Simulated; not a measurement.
**Sb2Os: one candidate structure**

Aim: relax Sb2Os from this start, structure reported for this formula (Pnnm, No. 58), and see where it ends.

Method: DFT PBE, scalar-relativistic, plane waves, PAW.

### Step 1. Starting point

It takes space group Pnnm (No. 58, orthorhombic). The conventional cell has a = 5.938 Å, b = 6.696 Å, c = 3.204 Å, α = 90.00°, β = 90.00°, γ = 90.00°. Around Sb (site symmetry m) lie 3 Os at 2.63 to 2.66 Å and 1 Sb at 2.86 Å. Os (site symmetry 2/m) has 6 Sb at 2.63 to 2.66 Å as nearest neighbours.

Coordinates:

```xyz
6
Lattice="5.9381 0.0000 0.0000 0.0000 6.6961 0.0000 0.0000 0.0000 3.2044" Properties=species:S:1:pos:R:3 pbc="T T T"
Sb    1.0715    2.4032    0.0000
Sb    4.8666    4.2929    0.0000
Sb    4.0406    0.9449    1.6022
Sb    1.8975    5.7512    1.6022
Os    0.0000    0.0000    0.0000
Os    2.9691    3.3481    1.6022
```

### Step 2. A first look at the start

The input, input.yaml:

```yaml
crystal:
  lattice:
    - [5.9381, 0.0, 0.0]
    - [0.0, 6.6961, 0.0]
    - [0.0, 0.0, 3.2044]
  atoms:
    - { symbol: Sb, position: [0.18045, 0.35889, 0.0] }
    - { symbol: Sb, position: [0.81955, 0.64111, 0.0] }
    - { symbol: Sb, position: [0.68045, 0.14111, 0.5] }
    - { symbol: Sb, position: [0.31955, 0.85889, 0.5] }
    - { symbol: Os, position: [0.0, 0.0, 0.0] }
    - { symbol: Os, position: [0.5, 0.5, 0.5] }
basis:
  ecutwfc: 420
kpoints:
  mp_grid: { grid: [4, 4, 6] }
hamiltonian:
  xc: pbe
scf:
  occupations: { method: gaussian, width: 0.1 }
  lower_state_search: "off"
output:
  forces: true
  stress: true
  eigenvalues: true
```

The run is started by

```sh
$ dft run input.yaml --threads 1 --pin off --max-ram 2560MiB --backend cpu --events-out ev --progress --plain --runs-dir out
```

Output, cut to the lines that bear on the results:

```text
[...]
SCF converged after 6 iterations
Free energy (F): -48706.902066 eV
[...]
E sigma→0 (E₀):  -48706.902062 eV
Entropy (-TS):   -0.000008 eV (-0.001 meV/atom)
Fermi energy:    15.304930 eV
[...]
--- Forces (eV/Å), atoms counted from 1 ---
  atom   1  Sb    -0.06389139    -0.12917136     0.00000000
  atom   2  Sb     0.06389139     0.12917136     0.00000000
  atom   3  Sb    -0.06389139     0.12917136     0.00000000
  atom   4  Sb     0.06389139    -0.12917136     0.00000000
  atom   5  Os     0.00000000    -0.00000000     0.00000000
  atom   6  Os     0.00000000     0.00000000     0.00000000
[...]
--- Stress (GPa, compression-positive) ---
        6.195254       0.000000       0.000000
        0.000000       4.951226       0.000000
        0.000000       0.000000       5.172759
  P = ⅓ Tr σ = 5.4397 GPa (54.397 kbar)
--- Band table (eV; the first three rows and the last of 36) ---
[...]
```

It took 6.4 s on 1 thread of Intel Xeon 6975P-C (Granite Rapids), shared host; peak memory 0.53 GiB.

Read-out: pressure 5.4 GPa, largest force 0.14 eV/Å, gap on this mesh 0.48 eV. Stress or forces are large, so a loose relaxation on a coarse mesh comes first.

### Step 3. Coarse relaxation

input.yaml: that of step 2 with these lines changed.

```diff
@@ -25 +25,6 @@
   eigenvalues: true
+relax:
+  adjacent_minimum: "off"
+  f_tol: 0.04
+  max_steps: 70
+  cell: { stress_tol: 0.4 }
```

The run is started by

```sh
$ dft run input.yaml --threads 1 --pin off --max-ram 2560MiB --backend cpu --events-out ev --progress --plain --runs-dir out
```

Output:

```text
Warning: RAYON_NUM_THREADS=1 ignored (pool sized by the plan → 1); use --threads N
Engine: dft, x86_64-unknown-linux-gnu
Pseudopotentials: kind: paw
Pseudopotential: Sb, paw, valence charge 15, recommended cutoff 420 eV (normal), Sb.paw
Pseudopotential: Os, paw, valence charge 16, recommended cutoff 420 eV (normal), Os.paw
Functional definition: PBE
  parameter kappa = 0.804
  parameter beta = 0.06672455060314922
  exchange = pbe_x(kappa = kappa, mu = beta*pi^2/3)
  correlation = pbe_c(beta = beta)
Crystal: 6 atoms, lattice volume = 127.414 Å³
Basis set: ecut = 420 eV, 2507 PW (Γ), exchange–correlation on 80×90×48 points (8 copies of the dense FFT grid, shifted against one another)
Bands: 56, of which v1, the nominal top of the filled ones, is band 46 counted from 1 (45 counted from 0)
Symmetry: 8 space group operations
Space group: Pnnm (ITA 58), of the structure as read, at distance tolerance 5.0e-5 Å
k-points: 36 of 96
Non-local potential: Sb, projectors of the file, l = 0: 2, l = 1: 2, l = 2: 2, l = 3: 2
Non-local potential: Os, projectors of the file, l = 0: 3, l = 1: 2, l = 2: 2, l = 3: 1
PAW form: soft (Blöchl's): semilocal exchange-correlation on the pseudo side does not see the compensation charge
PAW one-centre angular grid: Sb, 590 points (default); XC on 64 Gauss nodes
PAW one-centre angular grid: Os, 590 points (default); XC on 64 Gauss nodes
Initial density: superposition of atomic densities (neutral atoms: chi_scale 0, normalization atom), corrected by the library's trained network
Initial wavefunctions: pseudopotential atomic-orbital guess
Functional: x = pbe(κ = 0.804, μ = 0.2195149727645171), c = pbe(β = 0.06672455060314922)
SCF iter   1: F=—  HF=-48706.900114 eV  |F-HF|=—  |Δ(HF+E_count)|=         —  Δρ=1.92e-3  dr2=1.99e-3  ethr=1.77e-3  ⟨swp⟩=7.4  Hψ=7894  notcnv=0
preconditioner: auto → Resta (q_TF=auto, 2.584 Å⁻¹)  ε∞=7.1  [insulator: Δε(μ)=0.482 eV  Ē_g=7.982 eV  σ=0.100 eV  W_gap=1.00  n_scr=38 (ndim 8)  ℏωp=19.7 eV  f_vac=0.000  D(μ)=0.00/eV (n_scr^D=0)  ε∞_Penn≈7.1]
SCF iter   2: F=—  HF=-48706.901546 eV  |F-HF|=—  |Δ(HF+E_count)|=   1.43e-3  Δρ=1.06e-3  dr2=6.58e-4  ethr=2.17e-6  ⟨swp⟩=2.8  Hψ=4046  notcnv=0  defer=1
SCF iter   3: F=—  HF=-48706.902067 eV  |F-HF|=—  |Δ(HF+E_count)|=   5.21e-4  Δρ=1.72e-4  dr2=3.16e-5  ethr=7.15e-7  ⟨swp⟩=3.0  Hψ=3605  notcnv=0  defer=1
SCF iter   4: F=—  HF=-48706.902065 eV  |F-HF|=—  |Δ(HF+E_count)|=   2.63e-6  Δρ=6.69e-5  dr2=6.22e-6  ethr=3.43e-8  ⟨swp⟩=2.0  Hψ=3211  notcnv=0  defer=1
SCF iter   5: F=—  HF=-48706.902066 eV  |F-HF|=—  |Δ(HF+E_count)|=   1.55e-6  Δρ=1.72e-5  dr2=5.24e-7  ethr=6.76e-9  ⟨swp⟩=2.0  Hψ=2495  notcnv=0  defer=1
SCF iter   6: F=-48706.902066 eV  HF=-48706.902066 eV  |F-HF|=6.24e-9  |Δ(HF+E_count)|=   1.21e-7  Δρ=3.47e-6  dr2=1.75e-8  ethr=1.09e-10  ⟨swp⟩=9.3  Hψ=7920  notcnv=0
SCF 1 converged in 6 iterations: F = -48706.902066 eV  dr2 = 1.75e-8
relax step   1: F+E_penalty+E_count = -48706.90206627 eV  Δ(F+E_penalty+E_count) = +0.000e0 eV  max|allowed force component| = 1.292e-1 eV/Å  Δτ_max = 0.0000 Å  P = +5.440 GPa  Ω = 127.414 Å³  (6 SCF iters, dr2 threshold 1.00e-7 eV, accepted)
Crystal: 6 atoms, lattice volume = 142.525 Å³
Basis set: ecut = 420 eV, 2797 PW (Γ), exchange–correlation on 80×90×48 points (8 copies of the dense FFT grid, shifted against one another)
Initial density: handed on by an earlier stage of this run
Initial wavefunctions: those handed on with the density
iter 1 solved again at ethr=1.70e-4 eV; its pass at ethr=3.10e-3 eV (dr2=1.57e-1 eV) is discarded
SCF iter   1: F=—  HF=-48706.723209 eV  |F-HF|=—  |Δ(HF+E_count)|=         —  Δρ=7.19e-3  dr2=1.62e-1  ethr=1.70e-4  ⟨swp⟩=1.2  Hψ=10343  notcnv=0
preconditioner: auto → Resta (q_TF=auto, 2.536 Å⁻¹)  ε∞=7.7  [insulator: Δε(μ)=0.354 eV  Ē_g=7.229 eV  σ=0.100 eV  W_gap=0.99  n_scr=38 (ndim 8)  ℏωp=18.7 eV  f_vac=0.000  D(μ)=0.03/eV (n_scr^D=0)  ε∞_Penn≈7.7]
SCF iter   2: F=—  HF=-48706.708767 eV  |F-HF|=—  |Δ(HF+E_count)|=   1.44e-2  Δρ=4.06e-3  dr2=5.48e-2  ethr=1.70e-4  ⟨swp⟩=1.0  Hψ=2016  notcnv=0
SCF iter   3: F=—  HF=-48706.702175 eV  |F-HF|=—  |Δ(HF+E_count)|=   6.59e-3  Δρ=6.44e-4  dr2=8.57e-4  ethr=5.96e-5  ⟨swp⟩=1.9  Hψ=2235  notcnv=0
SCF iter   4: F=—  HF=-48706.702474 eV  |F-HF|=—  |Δ(HF+E_count)|=   2.99e-4  Δρ=2.00e-4  dr2=6.97e-5  ethr=9.31e-7  ⟨swp⟩=2.0  Hψ=2662  notcnv=0
SCF iter   5: F=—  HF=-48706.702525 eV  |F-HF|=—  |Δ(HF+E_count)|=   5.09e-5  Δρ=5.46e-5  dr2=5.40e-6  ethr=7.57e-8  ⟨swp⟩=2.0  Hψ=3309  notcnv=0
SCF iter   6: F=-48706.702526 eV  HF=-48706.702526 eV  |F-HF|=1.76e-8  |Δ(HF+E_count)|=   1.51e-6  Δρ=1.06e-5  dr2=2.07e-7  ethr=6.52e-10  ⟨swp⟩=7.6  Hψ=8525  notcnv=0
SCF 2 converged in 6 iterations: F = -48706.702526 eV  dr2 = 2.07e-7
relax step   2: F+E_penalty+E_count = -48706.70252616 eV  Δ(F+E_penalty+E_count) = +1.995e-1 eV  max|allowed force component| = 2.498e-1 eV/Å  Δτ_max = 0.0502 Å  P = -7.492 GPa  Ω = 142.525 Å³  energy of the carried Pulay correction = -5.703e-3 eV  (6 SCF iters, dr2 threshold 6.00e-7 eV, rejected (line search))
Crystal: 6 atoms, lattice volume = 133.196 Å³
Basis set: ecut = 420 eV, 2601 PW (Γ), exchange–correlation on 80×90×48 points (8 copies of the dense FFT grid, shifted against one another)
iter 1 solved again at ethr=4.99e-5 eV; its pass at ethr=3.10e-3 eV (dr2=4.59e-2 eV) is discarded
SCF iter   1: F=—  HF=-48706.987216 eV  |F-HF|=—  |Δ(HF+E_count)|=         —  Δρ=4.27e-3  dr2=4.61e-2  ethr=4.99e-5  ⟨swp⟩=1.4  Hψ=9033  notcnv=0
preconditioner: auto → Resta (q_TF=auto, 2.565 Å⁻¹)  ε∞=7.3  [insulator: Δε(μ)=0.397 eV  Ē_g=7.685 eV  σ=0.100 eV  W_gap=1.00  n_scr=38 (ndim 8)  ℏωp=19.3 eV  f_vac=0.000  D(μ)=0.01/eV (n_scr^D=0)  ε∞_Penn≈7.3]
SCF iter   2: F=—  HF=-48706.982645 eV  |F-HF|=—  |Δ(HF+E_count)|=   4.57e-3  Δρ=2.44e-3  dr2=1.59e-2  ethr=4.99e-5  ⟨swp⟩=1.0  Hψ=2016  notcnv=0
SCF iter   3: F=—  HF=-48706.980308 eV  |F-HF|=—  |Δ(HF+E_count)|=   2.34e-3  Δρ=3.47e-4  dr2=2.03e-4  ethr=1.73e-5  ⟨swp⟩=2.0  Hψ=2317  notcnv=0
SCF iter   4: F=—  HF=-48706.980363 eV  |F-HF|=—  |Δ(HF+E_count)|=   5.52e-5  Δρ=1.14e-4  dr2=1.96e-5  ethr=2.21e-7  ⟨swp⟩=2.0  Hψ=2664  notcnv=0
SCF iter   5: F=—  HF=-48706.980371 eV  |F-HF|=—  |Δ(HF+E_count)|=   7.84e-6  Δρ=2.86e-5  dr2=1.31e-6  ethr=2.13e-8  ⟨swp⟩=3.0  Hψ=3510  notcnv=0
SCF iter   6: F=—  HF=-48706.980375 eV  |F-HF|=—  |Δ(HF+E_count)|=   4.48e-6  Δρ=5.45e-6  dr2=4.21e-8  ethr=1.42e-9  ⟨swp⟩=2.0  Hψ=3365  notcnv=0
SCF iter   7: F=-48706.980375 eV  HF=-48706.980375 eV  |F-HF|=9.39e-10  |Δ(HF+E_count)|=   1.74e-8  Δρ=1.24e-6  dr2=2.36e-9  ethr=4.17e-12  ⟨swp⟩=6.6  Hψ=7652  notcnv=0
SCF 3 converged in 7 iterations: F = -48706.980375 eV  dr2 = 2.36e-9
relax step   3: F+E_penalty+E_count = -48706.98037510 eV  Δ(F+E_penalty+E_count) = -7.831e-2 eV  max|allowed force component| = 4.265e-2 eV/Å  Δτ_max = 0.0145 Å  P = -0.721 GPa  Ω = 133.196 Å³  energy of the carried Pulay correction = -2.260e-3 eV  (7 SCF iters, accepted)
Crystal: 6 atoms, lattice volume = 132.475 Å³
Basis set: ecut = 420 eV, 2589 PW (Γ), exchange–correlation on 80×90×48 points (8 copies of the dense FFT grid, shifted against one another)
iter 1 solved again at ethr=4.22e-7 eV; its pass at ethr=3.10e-3 eV (dr2=3.88e-4 eV) is discarded
SCF iter   1: F=—  HF=-48706.982849 eV  |F-HF|=—  |Δ(HF+E_count)|=         —  Δρ=4.17e-4  dr2=3.25e-4  ethr=4.22e-7  ⟨swp⟩=2.9  Hψ=9200  notcnv=0
preconditioner: auto → Resta (q_TF=auto, 2.567 Å⁻¹)  ε∞=7.3  [insulator: Δε(μ)=0.452 eV  Ē_g=7.713 eV  σ=0.100 eV  W_gap=1.00  n_scr=38 (ndim 8)  ℏωp=19.4 eV  f_vac=0.000  D(μ)=0.00/eV (n_scr^D=0)  ε∞_Penn≈7.3]
SCF iter   2: F=—  HF=-48706.982814 eV  |F-HF|=—  |Δ(HF+E_count)|=   3.45e-5  Δρ=2.32e-4  dr2=1.14e-4  ethr=3.53e-7  ⟨swp⟩=1.0  Hψ=2016  notcnv=0
SCF iter   3: F=—  HF=-48706.982797 eV  |F-HF|=—  |Δ(HF+E_count)|=   1.75e-5  Δρ=3.39e-5  dr2=2.05e-6  ethr=1.24e-7  ⟨swp⟩=2.0  Hψ=2374  notcnv=0
iter 4 did not close the SCF: its close was put off for the readings that it lacked (scf_convergence_deferred on its scf_iter line)
SCF iter   4: F=-48706.982797 eV  HF=-48706.982797 eV  |F-HF|=2.97e-8  |Δ(HF+E_count)|=   2.01e-7  Δρ=1.17e-5  dr2=2.23e-7  ethr=2.23e-9  ⟨swp⟩=2.1  Hψ=2696  notcnv=0
iter 5 did not close the SCF: its close was put off for the readings that it lacked (scf_convergence_deferred on its scf_iter line)
SCF iter   5: F=-48706.982797 eV  HF=-48706.982797 eV  |F-HF|=2.60e-9  |Δ(HF+E_count)|=   5.90e-8  Δρ=2.92e-6  dr2=1.31e-8  ethr=2.42e-10  ⟨swp⟩=2.6  Hψ=3490  notcnv=0
SCF iter   6: F=-48706.982797 eV  HF=-48706.982797 eV  |F-HF|=8.00e-11  |Δ(HF+E_count)|=   4.55e-9  Δρ=5.47e-7  dr2=4.01e-10  ethr=1.42e-11  ⟨swp⟩=1.0  Hψ=4942  notcnv=0
SCF 4 converged in 6 iterations: F = -48706.982797 eV  dr2 = 4.01e-10
relax step   4: F+E_penalty+E_count = -48706.98279710 eV  Δ(F+E_penalty+E_count) = -2.422e-3 eV  max|allowed force component| = 7.552e-3 eV/Å  Δτ_max = 0.0044 Å  P = -0.045 GPa  Ω = 132.475 Å³  energy of the carried Pulay correction = -1.984e-3 eV  (6 SCF iters, dr2 threshold 6.00e-7 eV, accepted)
Basis set: ecut = 420 eV, 2589 PW (Γ), exchange–correlation on 90×96×48 points (8 copies of the dense FFT grid, shifted against one another)
Initial wavefunctions: pseudopotential atomic-orbital guess (no wavefunctions were taken with the density)
iter 1 solved again at ethr=9.75e-8 eV; its pass at ethr=3.10e-3 eV (dr2=8.97e-5 eV) is discarded
SCF iter   1: F=—  HF=-48706.984357 eV  |F-HF|=—  |Δ(HF+E_count)|=         —  Δρ=1.80e-4  dr2=1.54e-6  ethr=9.75e-8  ⟨swp⟩=3.3  Hψ=12540  notcnv=0
preconditioner: auto → Resta (q_TF=auto, 2.567 Å⁻¹)  ε∞=7.3  [insulator: Δε(μ)=0.455 eV  Ē_g=7.712 eV  σ=0.100 eV  W_gap=1.00  n_scr=38 (ndim 8)  ℏωp=19.4 eV  f_vac=0.000  D(μ)=0.00/eV (n_scr^D=0)  ε∞_Penn≈7.3]
SCF iter   2: F=—  HF=-48706.984531 eV  |F-HF|=—  |Δ(HF+E_count)|=   1.73e-4  Δρ=9.13e-5  dr2=3.88e-7  ethr=1.68e-9  ⟨swp⟩=2.1  Hψ=2815  notcnv=0
iter 3 did not close the SCF: its close was put off for the readings that it lacked (scf_convergence_deferred on its scf_iter line)
SCF iter   3: F=-48706.984593 eV  HF=-48706.984593 eV  |F-HF|=8.29e-9  |Δ(HF+E_count)|=   6.22e-5  Δρ=1.61e-6  dr2=5.46e-10  ethr=4.22e-10  ⟨swp⟩=2.8  Hψ=3581  notcnv=0
iter 4 did not close the SCF: its close was put off for the readings that it lacked (scf_convergence_deferred on its scf_iter line)
SCF iter   4: F=-48706.984593 eV  HF=-48706.984593 eV  |F-HF|=2.98e-10  |Δ(HF+E_count)|=   8.08e-9  Δρ=3.96e-7  dr2=8.35e-11  ethr=1.00e-12  ⟨swp⟩=2.0  Hψ=3343  notcnv=0
iter 5 did not close the SCF: its close was put off for the readings that it lacked (scf_convergence_deferred on its scf_iter line)
SCF iter   5: F=-48706.984593 eV  HF=-48706.984593 eV  |F-HF|=1.46e-11  |Δ(HF+E_count)|=  2.91e-10  Δρ=6.05e-8  dr2=5.87e-12  ethr=1.00e-12  ⟨swp⟩=1.0  Hψ=2016  notcnv=0
iter 6 did not close the SCF: its close was put off for the readings that it lacked (scf_convergence_deferred on its scf_iter line)
SCF iter   6: F=-48706.984593 eV  HF=-48706.984593 eV  |F-HF|=3.64e-11  |Δ(HF+E_count)|=  2.91e-11  Δρ=1.67e-8  dr2=3.81e-13  ethr=1.00e-12  ⟨swp⟩=1.0  Hψ=2016  notcnv=0
SCF iter   7: F=-48706.984593 eV  HF=-48706.984593 eV  |F-HF|=1.46e-11  |Δ(HF+E_count)|=  2.18e-11  Δρ=2.66e-9  dr2=8.59e-15  ethr=1.00e-12  ⟨swp⟩=1.1  Hψ=4234  notcnv=0
SCF 5 converged in 7 iterations: F = -48706.984593 eV  dr2 = 8.59e-15
relax step   5: F+E_penalty+E_count = -48706.98459291 eV  Δ(F+E_penalty+E_count) = -1.796e-3 eV  max|allowed force component| = 7.372e-3 eV/Å  Δτ_max = 0.0000 Å  P = -0.058 GPa  Ω = 132.475 Å³  stress off target by 1.22e-1 GPa  SCF on the basis re-selected at this cell (its energy is not comparable with the rows above)  (7 SCF iters)
basis re-selected at this cell: Δ(F+E_penalty+E_count) = -1.796e-3 eV, ΔP = -0.013 GPa vs the last step (what re-selecting the basis moved, of the pressure what is left beyond the Pulay correction that the steps carried, after the strain that the cell walked since its last selection, with what the two solves' SCF thresholds leave and, on support functions, any second-order correction that the steps lacked; it is no measure of the basis error at this ecutwfc). The dense FFT grid was sized anew with the basis: this SCF ran on 45×48×24 points, the steps before it on 40×45×24, so part of this shift can come from that change (see relax.cell in the input reference). This SCF's stress stands 1.22e-1 GPa from its target on what of the cell is left free (relax.cell.stress_tol is 4.00e-1 GPa) and its largest allowed force component is 7.37e-3 eV/Å (relax.f_tol is 4.00e-2 eV/Å): within both
SCF converged after 7 iterations
Free energy (F): -48706.984593 eV
Harris-Foulkes:  -48706.984593 eV  (|F-HF|=1.46e-11)
Internal energy: -48706.984579 eV  (E = F + TS)
E sigma→0 (E₀):  -48706.984586 eV
Entropy (-TS):   -0.000014 eV (-0.002 meV/atom)
Fermi energy:    14.538697 eV
--- Per-component energies (eV) ---
  E_band       = -856.459263
  E_kinetic    = 1961.207197
  E_local      = -8213.755045  (includes V_loc(G=0)·N_el)
  E_nonlocal   = 1451.401531
  E_hartree    = 3656.182861
  E_xc         = -1088.708147
  E_vxc        = -955.519490  (∫ρ·V_xc dr)
  E_paw        = -36334.013951  (= ΣΔE_a)
  E_vpaw       = -2412.159033  (= ΣTr[D̂ρ^β])
  E_aug_tail   = -0.000150  (compensation charges beyond the density's cutoff)
  E_ewald      = -10139.298877
  E_smearing   = -0.000014  (= −TS)
  E_closure    = 0.000000  (closes the sum)
  Σ components = -48706.984593   (vs F -48706.984593, Δ=0.00e0)
--- Forces (eV/Å), atoms counted from 1 ---
  atom   1  Sb    -0.00737217    -0.00257198    -0.00000000
  atom   2  Sb     0.00737217     0.00257198     0.00000000
  atom   3  Sb    -0.00737217     0.00257198    -0.00000000
  atom   4  Sb     0.00737217    -0.00257198     0.00000000
  atom   5  Os     0.00000000     0.00000000    -0.00000000
  atom   6  Os    -0.00000000     0.00000000     0.00000000
  max |Σ_I F_I| component: 8.67e-19 eV/Å
--- Stress (GPa, compression-positive) ---
       -0.122387       0.000000       0.000000
        0.000000       0.040826       0.000000
        0.000000       0.000000      -0.093268
  P = ⅓ Tr σ = -0.0583 GPa (-0.583 kbar)
--- Band table (eV; the first three rows and the last of 36) ---
  k-point 0: bands = ["-71.0043", "-71.0042", "-30.5719", "-30.5714", "-30.5442", "-30.5440", "-30.3200", "-30.3195", "-14.5089", "-14.5031", "-14.4329", "-14.4315", "-14.4210", "-14.4078", "-14.3843", "-14.3711", "-14.3509", "-14.3413", "-14.3393", "-14.3320", "-14.3315", "-14.3271", "-14.3236", "-14.3235", "-14.2943", "-14.2780", "-14.2598", "-14.2487", "1.9339", "4.0727", "5.0084", "5.3905", "7.9963", "9.0330", "10.1315", "10.9858", "11.2102", "11.6227", "11.8795", "12.5392", "12.6288", "12.6674", "13.2141", "13.8345", "13.8777", "13.9136", "16.3706", "16.6566", "17.6487", "18.0838", "18.5303", "19.4596", "19.6315", "20.9260", "21.2020", "21.7503"]
  k-point 1: bands = ["-71.0037", "-71.0036", "-30.5925", "-30.5921", "-30.5422", "-30.5420", "-30.3182", "-30.3178", "-14.4884", "-14.4833", "-14.4296", "-14.4180", "-14.4068", "-14.4057", "-14.3884", "-14.3780", "-14.3449", "-14.3427", "-14.3405", "-14.3359", "-14.3342", "-14.3341", "-14.3309", "-14.3222", "-14.2918", "-14.2774", "-14.2586", "-14.2496", "2.3393", "4.4172", "5.2754", "5.6116", "8.5150", "9.3522", "10.5549", "10.6281", "11.2659", "11.4795", "11.5693", "12.5234", "12.8756", "12.9020", "13.1262", "13.3499", "13.5341", "13.7235", "14.9010", "16.4151", "16.6911", "17.5026", "18.3369", "18.9640", "18.9665", "19.3312", "20.3946", "20.9722"]
  k-point 2: bands = ["-71.0025", "-71.0025", "-30.6334", "-30.6331", "-30.5382", "-30.5381", "-30.3146", "-30.3144", "-14.4528", "-14.4526", "-14.4418", "-14.4383", "-14.3965", "-14.3915", "-14.3576", "-14.3576", "-14.3563", "-14.3547", "-14.3518", "-14.3479", "-14.3288", "-14.3235", "-14.3209", "-14.3163", "-14.2858", "-14.2774", "-14.2562", "-14.2517", "3.4968", "5.2353", "5.9548", "6.1494", "9.3655", "10.0813", "10.0992", "10.3919", "10.7310", "10.8362", "11.6590", "11.9211", "12.3496", "12.6890", "13.0020", "13.1370", "13.2661", "13.7067", "14.7672", "15.2167", "16.4680", "16.6815", "16.7277", "17.7131", "18.5890", "18.7686", "19.3498", "20.6774"]
  k-point 35: bands = ["-71.0019", "-71.0019", "-30.6537", "-30.6537", "-30.5362", "-30.5362", "-30.3127", "-30.3127", "-14.4484", "-14.4484", "-14.4343", "-14.4343", "-14.4083", "-14.4083", "-14.3661", "-14.3661", "-14.3563", "-14.3563", "-14.3298", "-14.3298", "-14.3250", "-14.3250", "-14.2999", "-14.2999", "-14.2784", "-14.2784", "-14.2580", "-14.2580", "5.1483", "5.1483", "6.5522", "6.5522", "9.0371", "9.0371", "9.1357", "9.1357", "11.2527", "11.2527", "11.4161", "11.4161", "12.7090", "12.7090", "12.8132", "12.8132", "14.3121", "14.3121", "15.3461", "15.3461", "16.6511", "16.6511", "17.6758", "17.6758", "18.9746", "18.9746", "19.1278", "19.1278"]
--- Relaxed structure (4 steps of the walk, 3 accepted, 1 SCFs on fresh bases) ---
  F+E_penalty+E_count = -48706.98459291 eV   max|allowed force component| = 7.372e-3 eV/Å   (the final SCF, on the basis selected at the relaxed cell)
  cell:  # Å, volume = 132.4753 Å³
    - [6.020575033479975, -1.1363687356522232e-33, 1.8323945862392098e-33]
    - [5.125705994039071e-34, 6.760072421495112, -3.0754235964234424e-33]
    - [9.888222179055463e-34, -1.4717353940919758e-33, 3.2549599201289467]
  atoms:
    - { symbol: Sb, position: [0.18185782039576387, 0.3579758653022382, 0.0] }
    - { symbol: Sb, position: [0.8181421796042362, 0.6420241346977619, -4.276423536147513e-50] }
    - { symbol: Sb, position: [0.6818578203957639, 0.14202413469776187, 0.5] }
    - { symbol: Sb, position: [0.3181421796042362, 0.8579758653022382, 0.5] }
    - { symbol: Os, position: [3.6516804111938425e-20, 4.3177458420493667e-20, -6.954761532538915e-69] }
    - { symbol: Os, position: [0.5, 0.5000000000000001, 0.5] }
```

It took 41 s on 1 thread of Intel Xeon 6975P-C (Granite Rapids), shared host; peak memory 0.56 GiB.

The steps of the relaxation:

| step | E - E(step 1) (eV/cell) | largest force component (eV/Å) | pressure (GPa) | volume (Å³) |
| --- | --- | --- | --- | --- |
| 1 | 0.0000 | 0.1292 | 5.44 | 127.41 |
| 2 | 0.1995 | 0.2498 | -7.49 | 142.53 |
| 3 | -0.0783 | 0.0426 | -0.72 | 133.20 |
| 4 | -0.0807 | 0.0076 | -0.04 | 132.48 |
| 5 | -0.0825 | 0.0074 | -0.06 | 132.48 |

Step 1 is the start. Step 5 repeats the geometry before it on a plane-wave basis chosen anew for that cell, so its energy need not be comparable with the rows above. Step 2 was tried and not accepted.

|  | before | after | change |
| --- | --- | --- | --- |
| a (Å) | 5.938 | 6.021 | +1.4 % |
| b (Å) | 6.696 | 6.760 | +1.0 % |
| c (Å) | 3.204 | 3.255 | +1.6 % |
| volume (Å³/atom) | 21.24 | 22.08 | +4.0 % |
| shortest distance (Å) | 2.631 | 2.656 | +0.9 % |
| space group (0.01 Å) | Pnnm | Pnnm | same |

The run keeps the 8 symmetry operations of the start, so it could not have lowered the symmetry.

(Continued in part 2 of 2.)
